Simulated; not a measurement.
# Ge₂ (triplet): wB97M-V, B2PLYP over a scan of the distance Ge1–Ge2, cc-pVDZ

Aim: run Ge₂ (triplet) with these functionals over a scan of the distance Ge1–Ge2, and hold them against the top wave-function level at the same points.

Method: cc-pVDZ, all electrons in the functionals, frozen cores in the correlation of double hybrids and RPA; program: unnamed code, Gaussian basis.

To be run: wB97M-V, B2PLYP, at 1.887 Å; 2.197 Å; 2.383 Å; 2.567 Å; 2.851 Å; 3.303 Å; 3.837 Å; 4.320 Å; 5.222 Å; 6.366 Å; 8.115 Å (not every functional at every point).

13 further runs of the same task are left out: 2 for a known fault of the program, 11 that didn't finish.

**1. The system**

The geometry derives from a PBE0/def2-TZVP stationary point (not a proven minimum). One bond is set to the value named and the two fragments are kept rigid. No spin-orbit coupling is included. The filled d shell of Ge may be among the frozen orbitals whatever the setting's name suggests; the logs give the count.

2 atoms, charge 0, spin multiplicity 3.

Atoms are counted from 1 here; the program's logs count them from 0.

Bond lengths: Ge1–Ge2 2.383 Å.

No dispersion term is added; wB97M-V holds VV10 nonlocal correlation.

The geometry shown and the zero of energy belong to the point 2.383 Å. The yardstick, FCI, and other wave-function levels (R restricted, U unrestricted, valence and pair active spaces) come from earlier runs.

**2. wB97M-V, 1.887 Å**

in.yaml

```yaml
crystal:
  periodic: [false, false, false]
  atoms:
    - {symbol: Ge, position_ang: [0.000000, 0.000000, 0.000000]}
    - {symbol: Ge, position_ang: [0.000000, 0.000000, 1.887000]}
basis:
  gaussian: {orbitals: cc-pVDZ}
magnetization: {spin_polarized: true, initial_magnetization: 2}
hamiltonian: {xc: {name: wB97M-V}}
output: {orbitals: {seedname: orbitals}}
```

Run with:

```sh
$ dft run in.yaml --threads 1 --pin off --events-out ev --progress --plain --max-ram 3968MiB --backend cpu
```

The log of the run (excerpt; [...] marks lines left out):

```text
Functional definition: wB97M-V
  name "wB97M-V"
  cite "Mardirossian & Head-Gordon, J. Chem. Phys. 144, 214110 (2016) doi:10.1063/1.4952647"
  cite "Becke, J. Chem. Phys. 107, 8554 (1997) doi:10.1063/1.475007"
  cite "Vydrov & Van Voorhis, J. Chem. Phys. 133, 244103 (2010) doi:10.1063/1.3521275"
  # Of w^i u^j: cxij and so on, Table III.
[...]
  gx(w, u) = 1 - cx + cx01*u + cx10*w
  gss(w, u) = css00 + css04*u^4 + css10*w + css20*w^2 + css43*w^4*u^3
  gos(w, u) = cos00 + cos10*w + (cos20 + cos21*u)*w^2 + (cos60 + cos61*u)*w^6
[...]
      + integral(e_c_pw_mod_opposite_spin*gos(b97_w_opposite, b97_u_opposite)) + vv10(b, c)
663 factors; integrals over basis functions are off by at most 1.1e-3 eV
158 factors; integrals over basis functions are off by at most 3.0e-6 eV
[...]
mean field -113024.74049272 eV, -4153.5826021868 hartree, gradient 7.1e-6 eV, S^2 2.004377; 1 other end points of the search recorded, 0 dependent functions left out
reference -113024.74051953 eV, -4153.5826031721 hartree; 33, 31 occupied and 21, 23 virtual orbitals, 663 factors
Total energy: -113024.74051953 eV, -4153.5826031721 hartree
```

It took 7 s on 1 thread of AMD EPYC 7R13, shared host; peak memory 0.29 GiB.

From the report: ⟨S²⟩ of the determinant 2.004 (pure triplet: 2.00).

**3. wB97M-V, 2.197 Å**

in.yaml

```yaml
crystal:
  periodic: [false, false, false]
  atoms:
    - {symbol: Ge, position_ang: [0.000000, 0.000000, 0.000000]}
    - {symbol: Ge, position_ang: [0.000000, 0.000000, 2.197000]}
basis:
  gaussian: {orbitals: cc-pVDZ}
magnetization: {spin_polarized: true, initial_magnetization: 2}
hamiltonian: {xc: {name: wB97M-V}}
output: {forces: true, orbitals: {seedname: orbitals}}
```

Launched as before.

The log of the run (excerpt; [...] marks lines left out):

```text
Functional definition: wB97M-V
  name "wB97M-V"
  cite "Mardirossian & Head-Gordon, J. Chem. Phys. 144, 214110 (2016) doi:10.1063/1.4952647"
  cite "Becke, J. Chem. Phys. 107, 8554 (1997) doi:10.1063/1.475007"
  cite "Vydrov & Van Voorhis, J. Chem. Phys. 133, 244103 (2010) doi:10.1063/1.3521275"
  # Of w^i u^j: cxij and so on, Table III.
[...]
  gx(w, u) = 1 - cx + cx01*u + cx10*w
  gss(w, u) = css00 + css04*u^4 + css10*w + css20*w^2 + css43*w^4*u^3
  gos(w, u) = cos00 + cos10*w + (cos20 + cos21*u)*w^2 + (cos60 + cos61*u)*w^6
[...]
      + integral(e_c_pw_mod_opposite_spin*gos(b97_w_opposite, b97_u_opposite)) + vv10(b, c)
658 factors; integrals over basis functions are off by at most 8.5e-4 eV
162 factors; integrals over basis functions are off by at most 3.0e-6 eV
[...]
mean field -113026.59008019 eV, -4153.6505732726 hartree, gradient 1.6e-9 eV, S^2 2.002817; 2 other end points of the search recorded, 0 dependent functions left out
[...]
reference -113026.59010717 eV, -4153.6505742642 hartree; 33, 31 occupied and 21, 23 virtual orbitals, 658 factors
Total energy: -113026.59010717 eV, -4153.6505742642 hartree
Atom 0 at     0.000000     0.000000     0.000000 Å, force     0.000000     0.000000    -2.857197 eV/Å
Atom 1 at     0.000000     0.000000     2.197000 Å, force    -0.000000     0.000000     2.857197 eV/Å
Dipole moment:    -0.000000     0.000000    -0.000000 e Å
```

Run time: 51 s. Hardware: 1 thread of AMD EPYC 7R13, shared host; peak memory 0.32 GiB.

From the report: ⟨S²⟩ of the determinant 2.003 (pure triplet: 2.00).

**4. wB97M-V, 2.383 Å**

in.yaml

```yaml
crystal:
  periodic: [false, false, false]
  atoms:
    - {symbol: Ge, position_ang: [0.000000, 0.000000, 0.000000]}
    - {symbol: Ge, position_ang: [0.000000, 0.000000, 2.383102]}
basis:
  gaussian: {orbitals: cc-pVDZ}
magnetization: {spin_polarized: true, initial_magnetization: 2}
hamiltonian: {xc: {name: wB97M-V}}
output: {orbitals: {seedname: orbitals}}
```

The command is unchanged.

The log of the run (excerpt; [...] marks lines left out):

```text
Functional definition: wB97M-V
  name "wB97M-V"
  cite "Mardirossian & Head-Gordon, J. Chem. Phys. 144, 214110 (2016) doi:10.1063/1.4952647"
  cite "Becke, J. Chem. Phys. 107, 8554 (1997) doi:10.1063/1.475007"
  cite "Vydrov & Van Voorhis, J. Chem. Phys. 133, 244103 (2010) doi:10.1063/1.3521275"
  # Of w^i u^j: cxij and so on, Table III.
[...]
  gx(w, u) = 1 - cx + cx01*u + cx10*w
  gss(w, u) = css00 + css04*u^4 + css10*w + css20*w^2 + css43*w^4*u^3
  gos(w, u) = cos00 + cos10*w + (cos20 + cos21*u)*w^2 + (cos60 + cos61*u)*w^6
[...]
      + integral(e_c_pw_mod_opposite_spin*gos(b97_w_opposite, b97_u_opposite)) + vv10(b, c)
658 factors; integrals over basis functions are off by at most 6.6e-4 eV
162 factors; integrals over basis functions are off by at most 3.1e-6 eV
[...]
mean field -113026.79286645 eV, -4153.6580255302 hartree, gradient 8.4e-6 eV, S^2 2.002630; 4 other end points of the search recorded, 0 dependent functions left out
reference -113026.79289373 eV, -4153.6580265328 hartree; 33, 31 occupied and 21, 23 virtual orbitals, 658 factors
Total energy: -113026.79289373 eV, -4153.6580265328 hartree
```

Run time: 12 s. Hardware: 1 thread of AMD EPYC 7R13, shared host; peak memory 0.31 GiB.

From the report: ⟨S²⟩ of the determinant 2.003 (pure triplet: 2.00).

**5. wB97M-V, 2.567 Å**

in.yaml

```yaml
crystal:
  periodic: [false, false, false]
  atoms:
    - {symbol: Ge, position_ang: [0.000000, 0.000000, 0.000000]}
    - {symbol: Ge, position_ang: [0.000000, 0.000000, 2.567000]}
basis:
  gaussian: {orbitals: cc-pVDZ}
magnetization: {spin_polarized: true, initial_magnetization: 2}
hamiltonian: {xc: {name: wB97M-V}}
output: {forces: true, orbitals: {seedname: orbitals}}
```

The command is unchanged.

The log of the run (excerpt; [...] marks lines left out):

```text
Functional definition: wB97M-V
  name "wB97M-V"
  cite "Mardirossian & Head-Gordon, J. Chem. Phys. 144, 214110 (2016) doi:10.1063/1.4952647"
  cite "Becke, J. Chem. Phys. 107, 8554 (1997) doi:10.1063/1.475007"
  cite "Vydrov & Van Voorhis, J. Chem. Phys. 133, 244103 (2010) doi:10.1063/1.3521275"
  # Of w^i u^j: cxij and so on, Table III.
[...]
  gx(w, u) = 1 - cx + cx01*u + cx10*w
  gss(w, u) = css00 + css04*u^4 + css10*w + css20*w^2 + css43*w^4*u^3
  gos(w, u) = cos00 + cos10*w + (cos20 + cos21*u)*w^2 + (cos60 + cos61*u)*w^6
[...]
      + integral(e_c_pw_mod_opposite_spin*gos(b97_w_opposite, b97_u_opposite)) + vv10(b, c)
658 factors; integrals over basis functions are off by at most 9.4e-4 eV
161 factors; integrals over basis functions are off by at most 3.2e-6 eV
[...]
mean field -113026.56415989 eV, -4153.6496207192 hartree, gradient 7.7e-6 eV, S^2 2.002415; 3 other end points of the search recorded, 0 dependent functions left out
[...]
reference -113026.56418749 eV, -4153.6496217334 hartree; 33, 31 occupied and 21, 23 virtual orbitals, 658 factors
Total energy: -113026.56418749 eV, -4153.6496217334 hartree
Atom 0 at     0.000000     0.000000     0.000000 Å, force    -0.000000    -0.000000     1.968675 eV/Å
Atom 1 at     0.000000     0.000000     2.567000 Å, force     0.000000    -0.000000    -1.968675 eV/Å
Dipole moment:    -0.000000     0.000000    -0.000000 e Å
```

Run time: 8 s. Hardware: 1 thread of AMD EPYC 7R13, shared host; peak memory 0.29 GiB.

From the report: ⟨S²⟩ of the determinant 2.002 (pure triplet: 2.00).

From 2.383 Å: +5.3 kcal/mol.

**6. wB97M-V, 2.851 Å**

in.yaml

```yaml
crystal:
  periodic: [false, false, false]
  atoms:
    - {symbol: Ge, position_ang: [0.000000, 0.000000, 0.000000]}
    - {symbol: Ge, position_ang: [0.000000, 0.000000, 2.851000]}
basis:
  gaussian: {orbitals: cc-pVDZ}
magnetization: {spin_polarized: true, initial_magnetization: 2}
hamiltonian: {xc: {name: wB97M-V}}
output: {orbitals: {seedname: orbitals}}
```

Launched as before.

The log of the run (excerpt; [...] marks lines left out):

```text
Functional definition: wB97M-V
  name "wB97M-V"
  cite "Mardirossian & Head-Gordon, J. Chem. Phys. 144, 214110 (2016) doi:10.1063/1.4952647"
  cite "Becke, J. Chem. Phys. 107, 8554 (1997) doi:10.1063/1.475007"
  cite "Vydrov & Van Voorhis, J. Chem. Phys. 133, 244103 (2010) doi:10.1063/1.3521275"
  # Of w^i u^j: cxij and so on, Table III.
[...]
  gx(w, u) = 1 - cx + cx01*u + cx10*w
  gss(w, u) = css00 + css04*u^4 + css10*w + css20*w^2 + css43*w^4*u^3
  gos(w, u) = cos00 + cos10*w + (cos20 + cos21*u)*w^2 + (cos60 + cos61*u)*w^6
[...]
      + integral(e_c_pw_mod_opposite_spin*gos(b97_w_opposite, b97_u_opposite)) + vv10(b, c)
658 factors; integrals over basis functions are off by at most 1.1e-3 eV
162 factors; integrals over basis functions are off by at most 3.3e-6 eV
[...]
mean field -113025.84309480 eV, -4153.6231220657 hartree, gradient 1.3e-5 eV, S^2 2.002531; 6 other end points of the search recorded, 0 dependent functions left out
reference -113025.84312302 eV, -4153.6231231030 hartree; 33, 31 occupied and 21, 23 virtual orbitals, 658 factors
Total energy: -113025.84312302 eV, -4153.6231231030 hartree
```

Wall time 15 s (1 thread of AMD EPYC 7R13, shared host); peak memory 0.3 GiB.

From the report: ⟨S²⟩ of the determinant 2.003 (pure triplet: 2.00).

From 2.383 Å: +21.9 kcal/mol.

**7. wB97M-V, 3.303 Å**

in.yaml

```yaml
crystal:
  periodic: [false, false, false]
  atoms:
    - {symbol: Ge, position_ang: [0.000000, 0.000000, 0.000000]}
    - {symbol: Ge, position_ang: [0.000000, 0.000000, 3.303000]}
basis:
  gaussian: {orbitals: cc-pVDZ}
magnetization: {spin_polarized: true, initial_magnetization: 2}
hamiltonian: {xc: {name: wB97M-V}}
output: {forces: true, orbitals: {seedname: orbitals}}
```

Launched as before.

The log of the run (excerpt; [...] marks lines left out):

```text
Functional definition: wB97M-V
  name "wB97M-V"
  cite "Mardirossian & Head-Gordon, J. Chem. Phys. 144, 214110 (2016) doi:10.1063/1.4952647"
  cite "Becke, J. Chem. Phys. 107, 8554 (1997) doi:10.1063/1.475007"
  cite "Vydrov & Van Voorhis, J. Chem. Phys. 133, 244103 (2010) doi:10.1063/1.3521275"
  # Of w^i u^j: cxij and so on, Table III.
[...]
  gx(w, u) = 1 - cx + cx01*u + cx10*w
  gss(w, u) = css00 + css04*u^4 + css10*w + css20*w^2 + css43*w^4*u^3
  gos(w, u) = cos00 + cos10*w + (cos20 + cos21*u)*w^2 + (cos60 + cos61*u)*w^6
[...]
      + integral(e_c_pw_mod_opposite_spin*gos(b97_w_opposite, b97_u_opposite)) + vv10(b, c)
658 factors; integrals over basis functions are off by at most 6.8e-4 eV
163 factors; integrals over basis functions are off by at most 3.5e-6 eV
[...]
mean field -113024.81256600 eV, -4153.5852508310 hartree, gradient 4.6e-6 eV, S^2 2.003614; 6 other end points of the search recorded, 0 dependent functions left out
[...]
reference -113024.81259581 eV, -4153.5852519266 hartree; 33, 31 occupied and 21, 23 virtual orbitals, 658 factors
Total energy: -113024.81259581 eV, -4153.5852519266 hartree
Atom 0 at     0.000000     0.000000     0.000000 Å, force     0.000000     0.000000     2.000211 eV/Å
Atom 1 at     0.000000     0.000000     3.303000 Å, force     0.000000    -0.000000    -2.000211 eV/Å
Dipole moment:     0.000000     0.000000     0.000000 e Å
```

Run time: 20 s. Hardware: 1 thread of AMD EPYC 7R13, shared host; peak memory 0.31 GiB.

From the report: ⟨S²⟩ of the determinant 2.004 (pure triplet: 2.00).

From 2.383 Å: +45.7 kcal/mol.

**8. wB97M-V, 3.837 Å**

Changes to in.yaml since step 7:

```diff
@@ -4,3 +4,3 @@
     - {symbol: Ge, position_ang: [0.000000, 0.000000, 0.000000]}
-    - {symbol: Ge, position_ang: [0.000000, 0.000000, 3.303000]}
+    - {symbol: Ge, position_ang: [0.000000, 0.000000, 3.837000]}
 basis:
```

The command is unchanged.

The log of the run (excerpt; [...] marks lines left out):

```text
Functional definition: wB97M-V
  name "wB97M-V"
  cite "Mardirossian & Head-Gordon, J. Chem. Phys. 144, 214110 (2016) doi:10.1063/1.4952647"
  cite "Becke, J. Chem. Phys. 107, 8554 (1997) doi:10.1063/1.475007"
  cite "Vydrov & Van Voorhis, J. Chem. Phys. 133, 244103 (2010) doi:10.1063/1.3521275"
  # Of w^i u^j: cxij and so on, Table III.
[...]
  gx(w, u) = 1 - cx + cx01*u + cx10*w
  gss(w, u) = css00 + css04*u^4 + css10*w + css20*w^2 + css43*w^4*u^3
  gos(w, u) = cos00 + cos10*w + (cos20 + cos21*u)*w^2 + (cos60 + cos61*u)*w^6
[...]
      + integral(e_c_pw_mod_opposite_spin*gos(b97_w_opposite, b97_u_opposite)) + vv10(b, c)
658 factors; integrals over basis functions are off by at most 4.6e-4 eV
163 factors; integrals over basis functions are off by at most 3.6e-6 eV
[...]
mean field -113024.16885983 eV, -4153.5615950656 hartree, gradient 8.2e-6 eV, S^2 2.684641; 13 other end points of the search recorded, 0 dependent functions left out
[...]
reference -113024.16889112 eV, -4153.5615962155 hartree; 33, 31 occupied and 21, 23 virtual orbitals, 658 factors
Total energy: -113024.16889112 eV, -4153.5615962155 hartree
Atom 0 at     0.000000     0.000000     0.000000 Å, force    -0.000000    -0.000000     0.625857 eV/Å
Atom 1 at     0.000000     0.000000     3.837000 Å, force     0.000000    -0.000000    -0.625857 eV/Å
Dipole moment:     0.000000    -0.000000     0.005647 e Å
```

Wall time 62 s (1 thread of AMD EPYC 7R13, shared host); peak memory 0.31 GiB.

From the report: ⟨S²⟩ of the determinant 2.685 (pure triplet: 2.00). The determinant is far from a pure spin state, so its energy mixes those of several spin states (harmless only where they are near-degenerate, as at dissociation).

From 2.383 Å: +60.5 kcal/mol.

**9. wB97M-V, 4.320 Å**

in.yaml

```yaml
crystal:
  periodic: [false, false, false]
  atoms:
    - {symbol: Ge, position_ang: [0.000000, 0.000000, 0.000000]}
    - {symbol: Ge, position_ang: [0.000000, 0.000000, 4.320000]}
basis:
  gaussian: {orbitals: cc-pVDZ}
magnetization: {spin_polarized: true, initial_magnetization: 2}
hamiltonian: {xc: {name: wB97M-V}}
output: {orbitals: {seedname: orbitals}}
```

Same command.

The log of the run (excerpt; [...] marks lines left out):

```text
Functional definition: wB97M-V
  name "wB97M-V"
  cite "Mardirossian & Head-Gordon, J. Chem. Phys. 144, 214110 (2016) doi:10.1063/1.4952647"
  cite "Becke, J. Chem. Phys. 107, 8554 (1997) doi:10.1063/1.475007"
  cite "Vydrov & Van Voorhis, J. Chem. Phys. 133, 244103 (2010) doi:10.1063/1.3521275"
  # Of w^i u^j: cxij and so on, Table III.
[...]
  gx(w, u) = 1 - cx + cx01*u + cx10*w
  gss(w, u) = css00 + css04*u^4 + css10*w + css20*w^2 + css43*w^4*u^3
  gos(w, u) = cos00 + cos10*w + (cos20 + cos21*u)*w^2 + (cos60 + cos61*u)*w^6
[...]
      + integral(e_c_pw_mod_opposite_spin*gos(b97_w_opposite, b97_u_opposite)) + vv10(b, c)
658 factors; integrals over basis functions are off by at most 1.5e-4 eV
163 factors; integrals over basis functions are off by at most 3.7e-6 eV
[...]
mean field -113023.97034885 eV, -4153.5542999217 hartree, gradient 4.8e-7 eV, S^2 2.888181; 13 other end points of the search recorded, 0 dependent functions left out
reference -113023.97038140 eV, -4153.5543011177 hartree; 33, 31 occupied and 21, 23 virtual orbitals, 658 factors
Total energy: -113023.97038140 eV, -4153.5543011177 hartree
```

Run time: 86 s. Hardware: 1 thread of AMD EPYC 7R13, shared host; peak memory 0.32 GiB.

From the report: ⟨S²⟩ of the determinant 2.888 (pure triplet: 2.00). The determinant is far from a pure spin state, so its energy mixes those of several spin states (harmless only where they are near-degenerate, as at dissociation).

From 2.383 Å: +65.1 kcal/mol.

**10. B2PLYP, 1.887 Å**

in.yaml

```yaml
crystal:
  periodic: [false, false, false]
  atoms:
    - {symbol: Ge, position_ang: [0.000000, 0.000000, 0.000000]}
    - {symbol: Ge, position_ang: [0.000000, 0.000000, 1.887000]}
basis:
  gaussian: {orbitals: cc-pVDZ}
magnetization: {spin_polarized: true, initial_magnetization: 2}
hamiltonian: {xc: {name: B2PLYP}}
correlation: {electrons: outside_noble_gas}
```

The command is unchanged.

The log of the run (excerpt; [...] marks lines left out):

```text
Functional definition: B2PLYP
  name "B2PLYP"
  cite "Grimme, J. Chem. Phys. 124, 034108 (2006) doi:10.1063/1.2148954"
  cite "Becke, Phys. Rev. A 38, 3098 (1988) doi:10.1103/PhysRevA.38.3098"
  cite "Lee, Yang & Parr, Phys. Rev. B 37, 785 (1988) doi:10.1103/PhysRevB.37.785"
[...]
663 factors; integrals over basis functions are off by at most 1.1e-3 eV
[...]
mean field -113006.94824194 eV, -4152.9287490305 hartree, gradient 4.6e-6 eV, S^2 2.006164; 2 other end points of the search recorded, 0 dependent functions left out
28 core orbitals not correlated: weight in the atoms' cores, before any rotation towards them, 0.996 or more for the frozen orbitals, at most 0.003 for the correlated occupied ones
reference -113006.94834792 eV, -4152.9287529253 hartree; 5, 3 occupied and 21, 23 virtual orbitals, 663 factors
second order -4.49503194 eV of doubles, -0.00000000 eV of singles
Total energy: -113008.16200654 eV, -4152.9733540571 hartree
```

Wall time 2.6 s (1 thread of AMD EPYC 7R13, shared host).

From the report: ⟨S²⟩ of the determinant 2.006 (pure triplet: 2.00).

**11. B2PLYP, 2.197 Å**

Changes to in.yaml since step 10:

```diff
@@ -4,3 +4,3 @@
     - {symbol: Ge, position_ang: [0.000000, 0.000000, 0.000000]}
-    - {symbol: Ge, position_ang: [0.000000, 0.000000, 1.887000]}
+    - {symbol: Ge, position_ang: [0.000000, 0.000000, 2.197000]}
 basis:
```

Launched as before.

The log of the run (excerpt; [...] marks lines left out):

```text
Functional definition: B2PLYP
  name "B2PLYP"
  cite "Grimme, J. Chem. Phys. 124, 034108 (2006) doi:10.1063/1.2148954"
  cite "Becke, Phys. Rev. A 38, 3098 (1988) doi:10.1103/PhysRevA.38.3098"
  cite "Lee, Yang & Parr, Phys. Rev. B 37, 785 (1988) doi:10.1103/PhysRevB.37.785"
[...]
658 factors; integrals over basis functions are off by at most 8.5e-4 eV
[...]
mean field -113008.88480488 eV, -4152.9999164059 hartree, gradient 7.0e-9 eV, S^2 2.005555; 8 other end points of the search recorded, 0 dependent functions left out
28 core orbitals not correlated: weight in the atoms' cores, before any rotation towards them, 0.999 or more for the frozen orbitals, at most 0.001 for the correlated occupied ones
reference -113008.88491875 eV, -4152.9999205908 hartree; 5, 3 occupied and 21, 23 virtual orbitals, 658 factors
second order -4.07103550 eV of doubles, -0.00000000 eV of singles
Total energy: -113009.98409834 eV, -4153.0403146955 hartree
```

Wall time 11 s (1 thread of AMD EPYC 7R13, shared host).

From the report: ⟨S²⟩ of the determinant 2.006 (pure triplet: 2.00).

**12. B2PLYP, 2.383 Å**

Changes to in.yaml since step 11:

```diff
@@ -4,3 +4,3 @@
     - {symbol: Ge, position_ang: [0.000000, 0.000000, 0.000000]}
-    - {symbol: Ge, position_ang: [0.000000, 0.000000, 2.197000]}
+    - {symbol: Ge, position_ang: [0.000000, 0.000000, 2.383102]}
 basis:
```

Same command.

The log of the run (excerpt; [...] marks lines left out):

```text
Functional definition: B2PLYP
  name "B2PLYP"
  cite "Grimme, J. Chem. Phys. 124, 034108 (2006) doi:10.1063/1.2148954"
  cite "Becke, Phys. Rev. A 38, 3098 (1988) doi:10.1103/PhysRevA.38.3098"
  cite "Lee, Yang & Parr, Phys. Rev. B 37, 785 (1988) doi:10.1103/PhysRevB.37.785"
[...]
658 factors; integrals over basis functions are off by at most 6.6e-4 eV
[...]
mean field -113009.15041113 eV, -4153.0096772557 hartree, gradient 3.1e-6 eV, S^2 2.004182; 6 other end points of the search recorded, 0 dependent functions left out
28 core orbitals not correlated: weight in the atoms' cores, before any rotation towards them, 0.999 or more for the frozen orbitals, at most 0.000 for the correlated occupied ones
reference -113009.15052821 eV, -4153.0096815584 hartree; 5, 3 occupied and 21, 23 virtual orbitals, 658 factors
second order -4.28185809 eV of doubles, -0.00000000 eV of singles
Total energy: -113010.30662990 eV, -4153.0521675117 hartree
```

Wall time 3.4 s (1 thread of AMD EPYC 7R13, shared host).

From the report: ⟨S²⟩ of the determinant 2.004 (pure triplet: 2.00).

**13. B2PLYP, 2.567 Å**

Changes to in.yaml since step 12:

```diff
@@ -4,3 +4,3 @@
     - {symbol: Ge, position_ang: [0.000000, 0.000000, 0.000000]}
-    - {symbol: Ge, position_ang: [0.000000, 0.000000, 2.383102]}
+    - {symbol: Ge, position_ang: [0.000000, 0.000000, 2.567000]}
 basis:
```

Same command.

The log of the run (excerpt; [...] marks lines left out):

```text
Functional definition: B2PLYP
  name "B2PLYP"
  cite "Grimme, J. Chem. Phys. 124, 034108 (2006) doi:10.1063/1.2148954"
  cite "Becke, Phys. Rev. A 38, 3098 (1988) doi:10.1103/PhysRevA.38.3098"
  cite "Lee, Yang & Parr, Phys. Rev. B 37, 785 (1988) doi:10.1103/PhysRevB.37.785"
[...]
658 factors; integrals over basis functions are off by at most 9.4e-4 eV
[...]
mean field -113008.98067316 eV, -4153.0034395005 hartree, gradient 3.4e-6 eV, S^2 2.003963; 6 other end points of the search recorded, 0 dependent functions left out
28 core orbitals not correlated: weight in the atoms' cores, before any rotation towards them, 1.000 or more for the frozen orbitals, at most 0.000 for the correlated occupied ones
reference -113008.98079331 eV, -4153.0034439159 hartree; 5, 3 occupied and 21, 23 virtual orbitals, 658 factors
second order -4.55321625 eV of doubles, -0.00000000 eV of singles
Total energy: -113010.21016170 eV, -4153.0486223709 hartree
```

It took 3.9 s on 1 thread of AMD EPYC 7R13, shared host.

From the report: ⟨S²⟩ of the determinant 2.004 (pure triplet: 2.00).

From 2.383 Å: +2.2 kcal/mol.

[end of part 1 of 2]
